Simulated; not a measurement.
# C₂H₈FOSbSi: single points with varied inputs, part 2 of 2

Gaussian basis; the settings change from run to run. The steps go on from the part before.

### 7 PBE0/def2-TZVP

This run has coordinates scaled by 1.25, D3(BJ) with three-body dispersion, the search for lower states set to full.

in.yaml reads:

```yaml
crystal:
  periodic: [false, false, false]
  atoms:
    - {symbol: C, position_ang: [0.237953, -2.912165, -0.196629]}
    - {symbol: C, position_ang: [1.334309, -1.503133, -0.815495]}
    - {symbol: O, position_ang: [0.829532, 0.056140, -0.140488]}
    - {symbol: Sb, position_ang: [-0.755245, 1.452883, -1.357771]}
    - {symbol: F, position_ang: [-2.783320, 0.410283, -0.564706]}
    - {symbol: Si, position_ang: [-0.692188, 3.560105, 1.115964]}
    - {symbol: H, position_ang: [0.686573, -4.111163, -0.674943]}
    - {symbol: H, position_ang: [-1.054995, -2.739587, -0.601237]}
    - {symbol: H, position_ang: [0.249911, -2.956480, 1.167170]}
    - {symbol: H, position_ang: [1.331712, -1.469763, -2.190758]}
    - {symbol: H, position_ang: [2.631406, -1.699115, -0.424466]}
    - {symbol: H, position_ang: [0.936033, 4.458180, 1.109089]}
    - {symbol: H, position_ang: [-2.062127, 4.800414, 0.912492]}
    - {symbol: H, position_ang: [-0.905680, 2.616654, 2.697902]}
basis:
  gaussian: {orbitals: def2-TZVP}
hamiltonian: {xc: {name: PBE0}, dispersion: d3bjatm}
scf: {lower_state_search: full}
```

Launch:

```
> dft run in.yaml --threads 4 --pin off --events-out ev --progress --plain --max-ram 11315MiB
```

What it wrote:

```text
Functional definition: PBE0
  name "PBE0"
  cite "Adamo & Barone, J. Chem. Phys. 110, 6158 (1999) doi:10.1063/1.478522"
  cite "Perdew, Burke & Ernzerhof, Phys. Rev. Lett. 77, 3865 (1996) doi:10.1103/PhysRevLett.77.3865"
  parent pbe
  parameter a = 0.25
  parameter kappa = 0.804
  parameter beta = 0.06672455060314922
  exchange = (1 - a)*pbe_x(kappa = kappa, mu = beta*pi^2/3) + a*exact_x
  correlation = pbe_c(beta = beta)
1728 factors; their error is unknown
mean field evaluation 1: about -21351.4859 eV, gradient 7.6e1 eV
mean field evaluation 2: about -21174.1476 eV, gradient 2.4e2 eV
mean field evaluation 4: about -21362.1666 eV, gradient 3.5e1 eV
mean field evaluation 8: about -21364.6338 eV, gradient 7.3e-1 eV
mean field evaluation 16: about -21364.8425 eV, gradient 5.3e-3 eV
mean field evaluation 32: about -21346.9689 eV, gradient 5.3e1 eV
mean field -21364.84252395 eV, -785.1434811446 hartree, gradient 6.0e-5 eV, S^2 0.000000; 1 other end points of the search recorded, 0 dependent functions left out
reference -21364.84257244 eV, -785.1434829269 hartree; 37, 37 occupied and 222, 222 virtual orbitals, 1728 factors
Total energy: -21365.13641377 eV, -785.1542813963 hartree
```

Wall time 8 s (4 threads of Arm Neoverse V2, shared host).

### 8 B97/def2-TZVPD

Set apart from the defaults: high accuracy.

in.yaml reads:

```yaml
crystal:
  periodic: [false, false, false]
  atoms:
    - {symbol: C, position_ang: [0.190363, -2.329732, -0.157303]}
    - {symbol: C, position_ang: [1.067447, -1.202506, -0.652396]}
    - {symbol: O, position_ang: [0.663626, 0.044912, -0.112390]}
    - {symbol: Sb, position_ang: [-0.604196, 1.162306, -1.086217]}
    - {symbol: F, position_ang: [-2.226656, 0.328226, -0.451765]}
    - {symbol: Si, position_ang: [-0.553750, 2.848084, 0.892771]}
    - {symbol: H, position_ang: [0.549258, -3.288930, -0.539954]}
    - {symbol: H, position_ang: [-0.843996, -2.191670, -0.480990]}
    - {symbol: H, position_ang: [0.199929, -2.365184, 0.933736]}
    - {symbol: H, position_ang: [1.065370, -1.175811, -1.752606]}
    - {symbol: H, position_ang: [2.105125, -1.359292, -0.339573]}
    - {symbol: H, position_ang: [0.748826, 3.566544, 0.887271]}
    - {symbol: H, position_ang: [-1.649702, 3.840331, 0.729993]}
    - {symbol: H, position_ang: [-0.724544, 2.093323, 2.158322]}
basis:
  gaussian: {orbitals: def2-TZVPD}
hamiltonian: {xc: {name: B97}}
accuracy: high
output: {forces: true}
```

Launched as before.

What it wrote, cut to the lines that bear on the results:

```text
Functional definition: B97
  name "B97"
  cite "Becke, J. Chem. Phys. 107, 8554 (1997) doi:10.1063/1.475007"
[...]
      + integral(e_c_pw_opposite_spin*poly(b97_u_opposite, cos0, cos1, cos2))
5629 factors; integrals over basis functions are off by at most 1.7e-8 eV
[...]
mean field -21385.38376541 eV, -785.8983578451 hartree, gradient 4.9e-8 eV, S^2 0.000000; 0 other end points of the search recorded, 0 dependent functions left out
[...]
reference -21385.38376891 eV, -785.8983579737 hartree; 37, 37 occupied and 288, 288 virtual orbitals, 5629 factors
Total energy: -21385.38376891 eV, -785.8983579737 hartree
Atom 0 at     0.190363    -2.329732    -0.157303 Å, force    -0.143455    -0.216149     0.081903 eV/Å
Atom 1 at     1.067447    -1.202506    -0.652396 Å, force     0.241228    -0.073348    -0.157062 eV/Å
[...]
Atom 4 at    -2.226656     0.328226    -0.451765 Å, force    -0.348936    -0.158840     0.109471 eV/Å
Atom 5 at    -0.553750     2.848084     0.892771 Å, force    -0.001337     0.142318     0.132598 eV/Å
Atom 6 at     0.549258    -3.288930    -0.539954 Å, force     0.014356    -0.058948    -0.016533 eV/Å
Atom 7 at    -0.843996    -2.191670    -0.480990 Å, force    -0.045030    -0.020846    -0.011928 eV/Å
Atom 8 at     0.199929    -2.365184     0.933736 Å, force    -0.002050    -0.021464     0.055610 eV/Å
Atom 9 at     1.065370    -1.175811    -1.752606 Å, force     0.016004    -0.003087    -0.049663 eV/Å
Atom 10 at     2.105125    -1.359292    -0.339573 Å, force     0.056375    -0.010361     0.009242 eV/Å
Atom 11 at     0.748826     3.566544     0.887271 Å, force    -0.010089     0.003393     0.011124 eV/Å
Atom 12 at    -1.649702     3.840331     0.729993 Å, force     0.009042     0.000099     0.011683 eV/Å
Atom 13 at    -0.724544     2.093323     2.158322 Å, force     0.002283     0.023176    -0.000683 eV/Å
Dipole moment:     0.329077     0.126865    -0.296294 e Å
```

Wall time 96 s (4 threads of Arm Neoverse V2, shared host); peak memory 4.1 GiB.

Largest force 0.501 eV/Å, dipole 2.21 D.

### 9 SPW92/ANO-RCC-VTZP

Options: coordinates scaled by 0.96.

in.yaml reads:

```yaml
crystal:
  periodic: [false, false, false]
  atoms:
    - {symbol: C, position_ang: [0.182748, -2.236543, -0.151011]}
    - {symbol: C, position_ang: [1.024749, -1.154406, -0.626300]}
    - {symbol: O, position_ang: [0.637081, 0.043115, -0.107895]}
    - {symbol: Sb, position_ang: [-0.580028, 1.115814, -1.042768]}
    - {symbol: F, position_ang: [-2.137589, 0.315097, -0.433694]}
    - {symbol: Si, position_ang: [-0.531600, 2.734161, 0.857060]}
    - {symbol: H, position_ang: [0.527288, -3.157373, -0.518356]}
    - {symbol: H, position_ang: [-0.810236, -2.104003, -0.461750]}
    - {symbol: H, position_ang: [0.191932, -2.270577, 0.896387]}
    - {symbol: H, position_ang: [1.022755, -1.128778, -1.682502]}
    - {symbol: H, position_ang: [2.020920, -1.304920, -0.325990]}
    - {symbol: H, position_ang: [0.718873, 3.423883, 0.851780]}
    - {symbol: H, position_ang: [-1.583714, 3.686718, 0.700794]}
    - {symbol: H, position_ang: [-0.695562, 2.009590, 2.071989]}
basis:
  gaussian: {orbitals: ANO-RCC-VTZP}
hamiltonian: {xc: {name: SPW92}}
output: {forces: true}
```

The command is unchanged.

What it wrote, cut to the lines that bear on the results:

```text
Functional definition: SPW92
  name "SPW92"
  cite "Dirac, Proc. Camb. Phil. Soc. 26, 376 (1930) doi:10.1017/S0305004100016108"
  cite "Slater, Phys. Rev. 81, 385 (1951) doi:10.1103/PhysRev.81.385"
  cite "Perdew & Wang, Phys. Rev. B 45, 13244 (1992) doi:10.1103/PhysRevB.45.13244"
[...]
2314 factors; their error is unknown
[...]
mean field -190968.25510749 eV, -7017.9539322677 hartree, gradient 2.2e-5 eV, S^2 0.000000; 0 other end points of the search recorded, 0 dependent functions left out
[...]
reference -190968.25519243 eV, -7017.9539353893 hartree; 51, 51 occupied and 283, 283 virtual orbitals, 2314 factors
Total energy: -190968.25519243 eV, -7017.9539353893 hartree
Relativity: scalar
Atom 0 at     0.182748    -2.236543    -0.151011 Å, force     0.221800     0.089832    -0.158600 eV/Å
[...]
Atom 4 at    -2.137589     0.315097    -0.433694 Å, force    -1.734821    -0.929697     0.700976 eV/Å
Atom 5 at    -0.531600     2.734161     0.857060 Å, force    -0.005004    -0.264548    -0.404101 eV/Å
Atom 6 at     0.527288    -3.157373    -0.518356 Å, force     0.573343    -1.710066    -0.637538 eV/Å
Atom 7 at    -0.810236    -2.104003    -0.461750 Å, force    -1.865871     0.235414    -0.571446 eV/Å
Atom 8 at     0.191932    -2.270577     0.896387 Å, force    -0.002077    -0.089517     1.943349 eV/Å
Atom 9 at     1.022755    -1.128778    -1.682502 Å, force     0.040384     0.037463    -1.976895 eV/Å
Atom 10 at     2.020920    -1.304920    -0.325990 Å, force     1.909675    -0.363209     0.484290 eV/Å
Atom 11 at     0.718873     3.423883     0.851780 Å, force     1.185003     0.652491    -0.009101 eV/Å
Atom 12 at    -1.583714     3.686718     0.700794 Å, force    -0.998748     0.901837    -0.151791 eV/Å
Atom 13 at    -0.695562     2.009590     2.071989 Å, force    -0.161547    -0.731272     1.169436 eV/Å
Dipole moment:     0.305452     0.060320    -0.203201 e Å
```

It took 13 s on 4 threads of Arm Neoverse V2, shared host; peak memory 1 GiB.

Largest force 2.852 eV/Å, dipole 1.79 D.

### 10 SPW92/def2-TZVP

Set apart from the defaults: charge +1, multiplicity 2, coordinates scaled by 0.96, high accuracy, the search for lower states set to off.

Changes to in.yaml since step 9:

```diff
@@ -18,4 +18,7 @@
 basis:
-  gaussian: {orbitals: ANO-RCC-VTZP}
+  gaussian: {orbitals: def2-TZVP}
+total_charge: 1
+magnetization: {spin_polarized: true, initial_magnetization: 1}
 hamiltonian: {xc: {name: SPW92}}
-output: {forces: true}
+accuracy: high
+scf: {lower_state_search: off}
```

Launched as before.

What it wrote, cut to the lines that bear on the results:

```text
Functional definition: SPW92
  name "SPW92"
  cite "Dirac, Proc. Camb. Phil. Soc. 26, 376 (1930) doi:10.1017/S0305004100016108"
  cite "Slater, Phys. Rev. 81, 385 (1951) doi:10.1103/PhysRev.81.385"
  cite "Perdew & Wang, Phys. Rev. B 45, 13244 (1992) doi:10.1103/PhysRevB.45.13244"
[...]
4966 factors; integrals over basis functions are off by at most 5.4e-8 eV
[...]
mean field -21284.07204854 eV, -782.1752209215 hartree, gradient 6.7e-8 eV, S^2 0.751037; 0 other end points of the search recorded, 0 dependent functions left out
reference -21284.07205356 eV, -782.1752211062 hartree; 37, 36 occupied and 222, 223 virtual orbitals, 4966 factors
Total energy: -21284.07205356 eV, -782.1752211062 hartree
Checks for a lower state left out: stability, starts, cluster_reference, orbital_swaps, neighbouring_geometries, increment
```

Run time: 18 s. Hardware: 4 threads of Arm Neoverse V2, shared host; peak memory 1.5 GiB.

⟨S²⟩ 0.751.

### 11 The runs in one table

| level | charge | multiplicity | geometry | functions | energy (eV) | time |
| --- | --- | --- | --- | --- | --- | --- |
| revPBE/def2-TZVPD | 0 | 3 | relaxed | 325 | -21381.821 | 42 s |
| revPBE0/def2-mTZVPP | 0 | 1 | shaken | 189 | -21384.074 | 7 s |
| MP2/def2-mTZVPP | 0 | 1 | relaxed | 189 | -21333.854 | 33 s |
| CAM-B3LYP/def2-SVPD | 1 | 2 | shaken | 206 | -21364.130 | 32 s |
| wPBEh/def2-TZVPD | 0 | 1 | relaxed | 325 | -21378.371 | 9.5 s |
| PBE0/def2-TZVP | 0 | 1 | scaled | 259 | -21365.136 | 8 s |
| B97/def2-TZVPD | 0 | 1 | relaxed | 325 | -21385.384 | 96 s |
| SPW92/ANO-RCC-VTZP | 0 | 1 | scaled | 334 | -190968.255 | 13 s |
| SPW92/def2-TZVP | 1 | 2 | scaled | 259 | -21284.072 | 18 s |

### 12 Outcome

What follows sums up all 2 parts.

```
                                         quantity                     value
                                             runs                         9
                                         quickest  revPBE0/def2-mTZVPP, 7 s
                                          slowest      B97/def2-TZVPD, 96 s
spread of total energies, same state and geometry                   51.5 eV
                  dipole, same state and geometry            2.17 to 2.21 D
```

Run time spans a factor of 14, from revPBE0/def2-mTZVPP to B97/def2-TZVPD. The jobs differ in tasks and options as well as level. At the PBE0-D4/def2-TZVP geometry and in the same state, the sound runs without point charges leave forces up to 0.85 eV/Å (MP2/def2-mTZVPP), against 2.9 eV/Å where the atoms were moved.
